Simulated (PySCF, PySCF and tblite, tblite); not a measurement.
# C7H14: conformers and averaged spectra

Which conformers does C7H14 (`CC(C)(C)C1CC1`) populate, and what do their averaged NMR parameters look like?

Computed with tblite 0.8.0 (tight binding) and PySCF 2.14.0 (DFT, with response routines of our own); each step states its level. Atoms count from 0 throughout.

## Step 1: The starting structure

21 atoms, charge 0, multiplicity 1; geometry from: MMFF94s geometry.

Bonds of the start (Å): C0–C1 1.54, C0–H7 1.10, C0–H8 1.09, C0–H9 1.09, C1–C2 1.55, C1–C3 1.54, C1–C4 1.53, C2–H10 1.11, C2–H11 1.10, C2–H12 1.09, C3–H13 1.09, C3–H14 1.10, C3–H15 1.10, C4–C5 1.50, C4–C6 1.52, C4–H16 1.09, C5–C6 1.51, C5–H17 1.09, C5–H18 1.09, C6–H19 1.07, C6–H20 1.08.

## Step 2: GFN2-xTB relaxation, conformer 1

Job settings and geometry (Å):

```
{"job": {"xc": "GFN2-xTB", "basis": "xTB", "kind": "relax"}, "charge": 0, "multiplicity": 1}
C     -0.717000    -1.249000    -0.723300
C     -0.566900     0.105300    -0.007400
C     -1.346700     0.037000     1.324900
C     -1.163200     1.213400    -0.896400
C      0.878700     0.469600     0.331500
C      1.914600    -0.544600     0.730300
C      2.036500     0.159200    -0.598000
H     -1.776500    -1.450600    -0.921100
H     -0.200800    -1.259900    -1.684600
H     -0.346700    -2.080900    -0.120800
H     -2.415900    -0.187600     1.140800
H     -1.308300     0.990700     1.862000
H     -0.958500    -0.730100     1.997400
H     -0.614300     1.284400    -1.838900
H     -2.218200     1.015200    -1.116200
H     -1.109500     2.186200    -0.385800
H      0.928100     1.435100     0.838100
H      1.675700    -1.604400     0.730600
H      2.615800    -0.260500     1.521800
H      1.876800    -0.425300    -1.485300
H      2.807500     0.913800    -0.699900
```

Run with:

```bash
> OMP_NUM_THREADS=1 python ens_run.py task.json out
```

The driver reads the study from task.json and runs its stages one after another.

What it wrote:

```text
step      E/eV     max force
  0    -601.65501    0.735
  1    -601.68051    0.306
  2    -601.68979    0.185
  3    -601.69479    0.115
  4    -601.69720    0.089
  5    -601.69880    0.083
  6    -601.70011    0.079
  7    -601.70093    0.066
  8    -601.70137    0.040
  9    -601.70137    0.040
 10    -601.70150    0.031
 11    -601.70170    0.023
 12    -601.70175    0.023
 13    -601.70184    0.016
 14    -601.70188    0.016
 15    -601.70194    0.019
 16    -601.70199    0.019
 17    -601.70204    0.014
 18    -601.70207    0.012
 19    -601.70209    0.012
 20    -601.70210    0.008
 21    -601.70212    0.007
 22    -601.70213    0.008
 23    -601.70214    0.009
 24    -601.70215    0.007
 25    -601.70216    0.006
 26    -601.70216    0.004
```

The energy fell by 0.047 eV, and the atoms moved 0.02 Å (root mean square).

## Step 3: DFT optimisation, start 1: PBE0-D3(BJ)/def2-SVP

Job settings and geometry (Å):

```
{"job": {"kind": "geom", "xc": "PBE0", "basis": "def2-SVP", "d3": "d3bj", "grid": 1, "maxiter": 40}, "charge": 0, "multiplicity": 1}
C     -0.719293    -1.242764    -0.719814
C     -0.574349     0.098207     0.001042
C     -1.351538     0.038396     1.321239
C     -1.156478     1.204497    -0.886602
C      0.871104     0.460392     0.319948
C      1.909312    -0.538197     0.733332
C      2.025512     0.160873    -0.587561
H     -1.771187    -1.437605    -0.918303
H     -0.194991    -1.237717    -1.671750
H     -0.336821    -2.059766    -0.113727
H     -2.399298    -0.189555     1.138457
H     -1.294459     0.991262     1.842975
H     -0.937640    -0.731242     1.968849
H     -0.603905     1.269122    -1.821289
H     -2.200615     1.002134    -1.114800
H     -1.096059     2.168731    -0.386462
H      0.928194     1.416640     0.831041
H      1.658026    -1.586851     0.728521
H      2.593405    -0.266696     1.523811
H      1.852427    -0.417407    -1.481122
H      2.789734     0.914487    -0.708257
```

What it wrote:

```text
step      E/eV     max force
  0     -7473.13795   0.6147
  1     -7473.18667   0.1103
  2     -7473.18727   0.0059
```

Run time: 38 s. Hardware: 1 thread of Arm Neoverse V1, shared host; peak memory 0.71 GiB.

Relaxing gained 0.049 eV and moved the atoms by 0.02 Å on average (rms).

## Step 4: Shieldings, conformer 1: WP04/pcSseg-1 in chloroform

Job settings and geometry (Å):

```
{"job": {"xc": "WP04", "basis": "pcSseg-1", "solvent": "chloroform", "kind": "nmr", "pop": true}, "charge": 0, "multiplicity": 1}
C     -0.710953    -1.240103    -0.722574
C     -0.576364     0.100665    -0.000254
C     -1.348848     0.036771     1.320416
C     -1.159506     1.206024    -0.885236
C      0.872648     0.462684     0.317305
C      1.907436    -0.535535     0.740581
C      2.028022     0.157364    -0.587385
H     -1.772508    -1.453504    -0.922273
H     -0.190041    -1.240118    -1.692252
H     -0.318671    -2.073650    -0.119986
H     -2.413778    -0.187497     1.148013
H     -1.289770     0.995565     1.859782
H     -0.937639    -0.744357     1.978890
H     -0.608027     1.280320    -1.835545
H     -2.218457     1.010873    -1.119034
H     -1.100366     2.185954    -0.385330
H      0.940983     1.430665     0.828589
H      1.642468    -1.596268     0.732642
H      2.597866    -0.258574     1.541669
H      1.844393    -0.439200    -1.485010
H      2.802194     0.918862    -0.713481
```

What it wrote:

```text
coarse grid: 16288 points
cycle   1  E = -282.2361950737  dE =  4.494e-01  |g| = 7.521e-01  |ddm| = 3.920e+00
cycle   2  E = -282.1419593354  dE =  9.424e-02  |g| = 9.518e-01  |ddm| = 1.493e+00
cycle   3  E = -282.3880752641  dE = -2.461e-01  |g| = 6.857e-02  |ddm| = 9.507e-01
cycle   4  E = -282.3888588287  dE = -7.836e-04  |g| = 3.764e-02  |ddm| = 1.039e-01
cycle   5  E = -282.3891853919  dE = -3.266e-04  |g| = 5.742e-03  |ddm| = 3.216e-02
cycle   6  E = -282.3891920961  dE = -6.704e-06  |g| = 1.912e-03  |ddm| = 6.282e-03
final grid: 153664 points
cycle   7  E = -282.4571112861  dE = -1.042e-04  |g| = 9.938e-03  |ddm| = 5.832e-02
cycle   8  E = -282.4570947849  dE =  1.650e-05  |g| = 1.274e-02  |ddm| = 1.952e-02
cycle   9  E = -282.4571371235  dE = -4.234e-05  |g| = 5.624e-04  |ddm| = 1.136e-02
cycle  10  E = -282.4571371654  dE = -4.193e-08  |g| = 3.760e-04  |ddm| = 9.704e-04
cycle  11  E = -282.4571371981  dE = -3.265e-08  |g| = 5.820e-05  |ddm| = 3.259e-04
cycle  12  E = -282.4571371988  dE = -6.991e-10  |g| = 2.014e-05  |ddm| = 6.664e-05
converged SCF energy = -282.4571371988

GIAO shielding tensors (ppm)
atom      isotropic    diamagn.    paramagn.     s11        s22        s33       span
  0 C      149.585     250.631    -101.046    135.847    138.721    174.188     38.341
  1 C      137.849     244.156    -106.307    133.665    136.605    143.278      9.614
  2 C      141.065     249.230    -108.165    124.416    127.221    171.557     47.141
  3 C      141.084     249.196    -108.112    124.414    127.251    171.587     47.173
  4 C      147.599     251.267    -103.667    112.467    130.620    199.712     87.245
  5 C      169.202     255.823     -86.621    142.766    161.827    203.012     60.247
  6 C      169.146     255.831     -86.685    142.734    161.826    202.877     60.143
  7 H       31.021      31.809      -0.787     27.380     28.626     37.058      9.678
  8 H       31.083      33.302      -2.219     26.671     30.080     36.498      9.827
  9 H       31.087      33.328      -2.241     26.654     30.136     36.471      9.817
 10 H       30.655      31.200      -0.545     27.044     28.123     36.797      9.752
 11 H       30.520      31.851      -1.331     27.357     27.996     36.207      8.850
 12 H       30.491      32.308      -1.817     26.535     29.061     35.877      9.342
 13 H       30.486      32.277      -1.791     26.537     29.031     35.890      9.353
 14 H       30.649      31.179      -0.529     27.041     28.119     36.787      9.746
 15 H       30.521      31.834      -1.313     27.351     27.999     36.212      8.860
 16 H       31.080      34.684      -3.604     24.755     29.906     38.579     13.825
 17 H       31.229      33.533      -2.304     25.320     30.399     37.968     12.649
 18 H       31.251      30.675       0.576     25.735     26.929     41.088     15.353
 19 H       31.224      33.524      -2.300     25.306     30.401     37.965     12.659
 20 H       31.251      30.666       0.585     25.730     26.928     41.093     15.363
```

Run time: 29 s. Hardware: 1 thread of Arm Neoverse V1, shared host; peak memory 1.1 GiB.

In short: HOMO -8.93 eV, LUMO 0.06 eV; dipole 0.16 D.

## Step 5: Single-point energy, conformer 1: CAM-B3LYP/def2-TZVP in chloroform

The job, as its differences from that of step 4:

```diff
@@ -1,2 +1,2 @@
-{"job": {"xc": "WP04", "basis": "pcSseg-1", "solvent": "chloroform", "kind": "nmr", "pop": true}, "charge": 0, "multiplicity": 1}
+{"job": {"xc": "CAM-B3LYP", "basis": "def2-TZVP", "solvent": "chloroform", "kind": "sp"}, "charge": 0, "multiplicity": 1}
 C     -0.710953    -1.240103    -0.722574
```

What it wrote:

```text
coarse grid: 16288 points
cycle   1  E = -275.0508282389  dE =  8.583e-01  |g| = 3.714e-01  |ddm| = 3.122e+00
cycle   2  E = -275.0657535867  dE = -1.493e-02  |g| = 3.047e-01  |ddm| = 5.361e-01
cycle   3  E = -275.0885236064  dE = -2.277e-02  |g| = 3.165e-02  |ddm| = 2.537e-01
cycle   4  E = -275.0887462397  dE = -2.226e-04  |g| = 1.557e-02  |ddm| = 4.371e-02
cycle   5  E = -275.0887999814  dE = -5.374e-05  |g| = 2.999e-03  |ddm| = 1.244e-02
cycle   6  E = -275.0888020764  dE = -2.095e-06  |g| = 4.951e-04  |ddm| = 2.999e-03
final grid: 153664 points
cycle   7  E = -275.0805396911  dE = -7.692e-05  |g| = 4.981e-03  |ddm| = 8.485e-02
cycle   8  E = -275.0805413249  dE = -1.634e-06  |g| = 4.374e-03  |ddm| = 1.165e-02
cycle   9  E = -275.0805459612  dE = -4.636e-06  |g| = 3.088e-04  |ddm| = 3.370e-03
cycle  10  E = -275.0805459841  dE = -2.285e-08  |g| = 1.981e-04  |ddm| = 1.017e-03
cycle  11  E = -275.0805459932  dE = -9.104e-09  |g| = 3.396e-05  |ddm| = 1.992e-04
cycle  12  E = -275.0805459935  dE = -3.201e-10  |g| = 7.388e-06  |ddm| = 8.301e-05
converged SCF energy = -275.0805459935
```

Wall time 33 s (1 thread of Arm Neoverse V1, shared host); peak memory 1.5 GiB.

In short: HOMO -9.16 eV, LUMO 2.07 eV; dipole 0.11 D.

## Step 6: Couplings, conformer 1: B3LYP/pcSseg-1+pcJ-1

The job, as its differences from that of step 5:

```diff
@@ -1,2 +1,2 @@
-{"job": {"xc": "CAM-B3LYP", "basis": "def2-TZVP", "solvent": "chloroform", "kind": "sp"}, "charge": 0, "multiplicity": 1}
+{"job": {"xc": "B3LYP", "basis": {"default": "pcSseg-1", "H": "pcJ-1"}, "nuclei": ["H", "F", "P", "Si", "B"], "kind": "j"}, "charge": 0, "multiplicity": 1}
 C     -0.710953    -1.240103    -0.722574
```

What it wrote:

```text
coarse grid: 16288 points
cycle   1  E = -275.0039217954  dE =  5.458e-01  |g| = 5.357e-01  |ddm| = 3.345e+00
cycle   2  E = -274.9604316148  dE =  4.349e-02  |g| = 6.764e-01  |ddm| = 1.104e+00
cycle   3  E = -275.0833045771  dE = -1.229e-01  |g| = 5.336e-02  |ddm| = 6.900e-01
cycle   4  E = -275.0837389927  dE = -4.344e-04  |g| = 3.117e-02  |ddm| = 8.730e-02
cycle   5  E = -275.0839613825  dE = -2.224e-04  |g| = 5.090e-03  |ddm| = 3.035e-02
cycle   6  E = -275.0839667122  dE = -5.330e-06  |g| = 1.499e-03  |ddm| = 6.132e-03
final grid: 153664 points
cycle   7  E = -275.1440162774  dE = -7.110e-05  |g| = 7.323e-03  |ddm| = 4.303e-02
cycle   8  E = -275.1440077497  dE =  8.528e-06  |g| = 9.272e-03  |ddm| = 1.458e-02
cycle   9  E = -275.1440300650  dE = -2.232e-05  |g| = 5.063e-04  |ddm| = 8.822e-03
cycle  10  E = -275.1440301043  dE = -3.926e-08  |g| = 3.106e-04  |ddm| = 9.455e-04
cycle  11  E = -275.1440301264  dE = -2.210e-08  |g| = 4.610e-05  |ddm| = 2.876e-04
cycle  12  E = -275.1440301268  dE = -4.336e-10  |g| = 1.612e-05  |ddm| = 6.101e-05
converged SCF energy = -275.1440301268

Indirect spin-spin couplings (Hz)
  i      j    bonds     total        FC       PSO       DSO        SD
  7 H    8 H    2    -14.535   -14.491     2.014    -2.058         -
  7 H    9 H    2    -14.566   -14.523     2.011    -2.054         -
  7 H   12 H    4     -0.364    -0.245     0.337    -0.456         -
  7 H   13 H    4     -0.367    -0.246     0.352    -0.474         -
  7 H   16 H    4      1.201     1.443     1.525    -1.767         -
  7 H   17 H    5     -0.243    -0.148     0.660    -0.756         -
  7 H   18 H    5     -0.342    -0.136     1.237    -1.442         -
  7 H   19 H    5     -0.247    -0.151     0.670    -0.766         -
  7 H   20 H    5     -0.338    -0.132     1.239    -1.445         -
  8 H    9 H    2    -12.772   -12.734     2.006    -2.043         -
  8 H   11 H    4      4.265     4.512     1.570    -1.816         -
  8 H   14 H    4     -0.319    -0.211     0.253    -0.361         -
  8 H   16 H    4     -0.610    -0.365     1.309    -1.554         -
  8 H   18 H    5     -0.204    -0.024     1.140    -1.320         -
  9 H   10 H    4     -0.324    -0.215     0.266    -0.375         -
  9 H   15 H    4      4.269     4.515     1.569    -1.816         -
  9 H   16 H    4     -0.611    -0.364     1.317    -1.564         -
  9 H   20 H    5     -0.208    -0.029     1.136    -1.315         -
 10 H   11 H    2    -13.526   -13.455     2.126    -2.196         -
 10 H   12 H    2    -13.303   -13.226     2.125    -2.201         -
 10 H   13 H    4     -0.152     0.074     1.274    -1.500         -
 10 H   15 H    4     -0.339    -0.221     0.349    -0.466         -
 10 H   16 H    4     -0.154     0.047     1.186    -1.387         -
 10 H   18 H    5     -0.199    -0.016     1.000    -1.182         -
 10 H   19 H    5     -0.314    -0.152     0.915    -1.077         -
 10 H   20 H    5      0.242     0.425     1.122    -1.306         -
 11 H   12 H    2    -13.785   -13.719     2.074    -2.139         -
 11 H   14 H    4     -0.342    -0.223     0.357    -0.476         -
 11 H   19 H    5     -0.196    -0.003     1.024    -1.216         -
 11 H   20 H    5     -0.185    -0.055     0.688    -0.818         -
 12 H   13 H    4      4.076     4.317     1.571    -1.811         -
 12 H   14 H    4     -0.155     0.071     1.272    -1.498         -
 12 H   16 H    4     -0.306    -0.207     0.234    -0.333         -
 13 H   14 H    2    -13.316   -13.238     2.126    -2.204         -
 13 H   15 H    2    -13.766   -13.700     2.077    -2.143         -
 13 H   16 H    4     -0.302    -0.206     0.212    -0.307         -
 14 H   15 H    2    -13.535   -13.465     2.126    -2.197         -
 14 H   17 H    5     -0.313    -0.152     0.914    -1.076         -
 14 H   18 H    5      0.226     0.409     1.120    -1.304         -
 14 H   20 H    5     -0.196    -0.014     0.998    -1.181         -
 15 H   17 H    5     -0.196    -0.004     1.021    -1.213         -
 15 H   18 H    5     -0.184    -0.055     0.683    -0.812         -
 16 H   17 H    3      6.166     6.501     2.213    -2.548         -
 16 H   18 H    3      9.935     9.941    -0.072     0.066         -
 16 H   19 H    3      6.157     6.492     2.213    -2.548         -
 16 H   20 H    3      9.925     9.930    -0.074     0.068         -
 17 H   18 H    2     -5.629    -5.544     2.622    -2.707         -
 17 H   19 H    3     10.746    10.769     0.026    -0.049         -
 17 H   20 H    3      5.887     6.225     2.276    -2.613         -
 18 H   19 H    3      5.865     6.203     2.275    -2.612         -
 18 H   20 H    3     10.227    10.293     0.331    -0.397         -
 19 H   20 H    2     -5.628    -5.542     2.624    -2.710         -
```

It took 59 s on 1 thread of Arm Neoverse V1, shared host; peak memory 1.2 GiB.

This run: HOMO -7.66 eV, LUMO 1.09 eV; dipole 0.08 D.

## Step 7: The ensemble: properties at WP04/pcSseg-1 in chloroform

Job settings and geometry (Å):

```
{"job": {"study": "conf", "smiles": "CC(C)(C)C1CC1", "search": {"seed": 4052, "n_embed": 90, "ff_keep": 14, "window": 3.0, "nmax": 8, "temps": [180, 230, 298.15, 330, 400], "t_ref": 298.15, "order": 0.001, "geom": true}, "level": {"nmr": {"xc": "WP04", "basis": "pcSseg-1", "solvent": "chloroform"}, "sp": {"xc": "CAM-B3LYP", "basis": "def2-TZVP", "solvent": "chloroform"}, "j": {"xc": "B3LYP", "basis": {"default": "pcSseg-1", "H": "pcJ-1"}, "nuclei": ["H", "F", "P", "Si", "B"], "top": 4}}, "kind": "conf"}, "charge": 0, "multiplicity": 1}
C     -0.710953    -1.240103    -0.722574
C     -0.576364     0.100665    -0.000254
C     -1.348848     0.036771     1.320416
C     -1.159506     1.206024    -0.885236
C      0.872648     0.462684     0.317305
C      1.907436    -0.535535     0.740581
C      2.028022     0.157364    -0.587385
H     -1.772508    -1.453504    -0.922273
H     -0.190041    -1.240118    -1.692252
H     -0.318671    -2.073650    -0.119986
H     -2.413778    -0.187497     1.148013
H     -1.289770     0.995565     1.859782
H     -0.937639    -0.744357     1.978890
H     -0.608027     1.280320    -1.835545
H     -2.218457     1.010873    -1.119034
H     -1.100366     2.185954    -0.385330
H      0.940983     1.430665     0.828589
H      1.642468    -1.596268     0.732642
H      2.597866    -0.258574     1.541669
H      1.844393    -0.439200    -1.485010
H      2.802194     0.918862    -0.713481
```

What it wrote:

```text
conformer  sym    E(xTB)   E(DFT)   G(298.15 K)  weight  dipole/D
    1     Cs      0.000    0.000    0.000   1.0000    0.114

mean shielding (ppm) by class
class atoms           180 K      230 K   298.15 K      330 K      400 K
  0 C  0,2,3        143.911    143.911    143.911    143.911    143.911
  1 C  1            137.849    137.849    137.849    137.849    137.849
  2 C  4            147.599    147.599    147.599    147.599    147.599
  3 C  5,6          169.174    169.174    169.174    169.174    169.174
  4 H  7,8,9         30.724     30.724     30.724     30.724     30.724
  5 H  16             31.08      31.08      31.08      31.08      31.08
  6 H  17,19         31.226     31.226     31.226     31.226     31.226
  7 H  18,20         31.251     31.251     31.251     31.251     31.251
```

It took 2 min on 1 thread of Arm Neoverse V1, shared host. This counts the runs that the step sums up.

The search (ETKDG and KDG, MMFF94s, GFN2-xTB) embedded 90 structures, kept 1 distinct ones after the force field and 1 after xTB; 1 was carried on (window 3.0 kcal/mol at the search's own energies). Energies: CAM-B3LYP/def2-TZVP in chloroform with D3(BJ).

Conformer by conformer (298 K):

| no. | group | mirror pair | ΔE xTB | ΔE DFT | ΔG | weight (%) | μ (D) | C0–C1–C4–C5 (°) | A, B, C (GHz) |
| --- | --- | --- | --- | --- | --- | --- | --- | --- | --- |
| 1 | Cs | no | 0.00 | 0.00 | 0.00 | 100.0 | 0.11 | -38 | 3.72, 2.01, 1.90 |

Energies in kcal/mol. ΔG holds xTB vibrations and rotation, symmetry numbers and mirror pairs.

Shifts against references run at the same level (1H TMS 31.55, 13C TMS 173.1 ppm of shielding), by class of atoms, at 298 K:

| atoms | environment | average | measured |
| --- | --- | --- | --- |
| C1 | quaternary sp3 carbon | 35.3 | – |
| C0, C2, C3 | methyl carbon | 29.2 | – |
| C4 | three-membered-ring carbon | 25.5 | 22.7 |
| C5, C6 | three-membered-ring carbon | 3.9 | 0.3 |
| H7, H8, H9 and 6 more | hydrogen on a methyl carbon | 0.82 | – |
| H16 | hydrogen on a three-membered-ring carbon | 0.47 | – |
| H17, H19 | hydrogen on a three-membered-ring carbon | 0.32 | – |
| H18, H20 | hydrogen on a three-membered-ring carbon | 0.30 | – |

Measured: solution, not stated per compound (mostly CDCl3 or CCl4); Pretsch, Buehlmann, Badertscher, Structure Determination of Organic Compounds, 4th ed. (2009).

Couplings (Hz, B3LYP/pcSseg-1+pcJ-1; one pair named for each class, the eight largest averages at most for each number of bonds), from conformers that hold 100 % of the weight:

| pair | bonds | average |
| --- | --- | --- |
| H7–H8 | 2 | -13.7 |
| H17–H18 | 2 | -5.6 |
| H17–H19 | 3 | 10.8 |
| H18–H20 | 3 | 10.2 |
| H16–H18 | 3 | 9.9 |
| H16–H17 | 3 | 6.2 |
| H17–H20 | 3 | 5.9 |

Effective distances for nuclear Overhauser effects, ⟨r⁻⁶⟩^(−1/6) as a mean over all pairs of two classes, so longer than the nearest pair where a class holds remote atoms (Å): H17···H18 2.04; H16···H18 2.47; H7···H17 2.99; H7···H16 3.01; H16···H17 3.11.

## Step 8: Summary of results

| quantity | value |
| --- | --- |
| conformers | 1; the first in weight is no. 1 (Cs), 100 % at 298 K |
| root-mean-square dipole | 0.11 D |
| averaged 13C shifts (WP04/pcSseg-1 in chloroform) | 35.3, 29.2, 25.5, 3.9 ppm |
| averaged 1H shifts (WP04/pcSseg-1 in chloroform) | 0.82, 0.47, 0.32, 0.30 ppm |

The search found one conformer in the window, so the averages are its own values. Against 2 measured 13C shifts the average misses by 3.2 ppm. Vibration is missing from the shifts, so part of that gap is not the functional's.
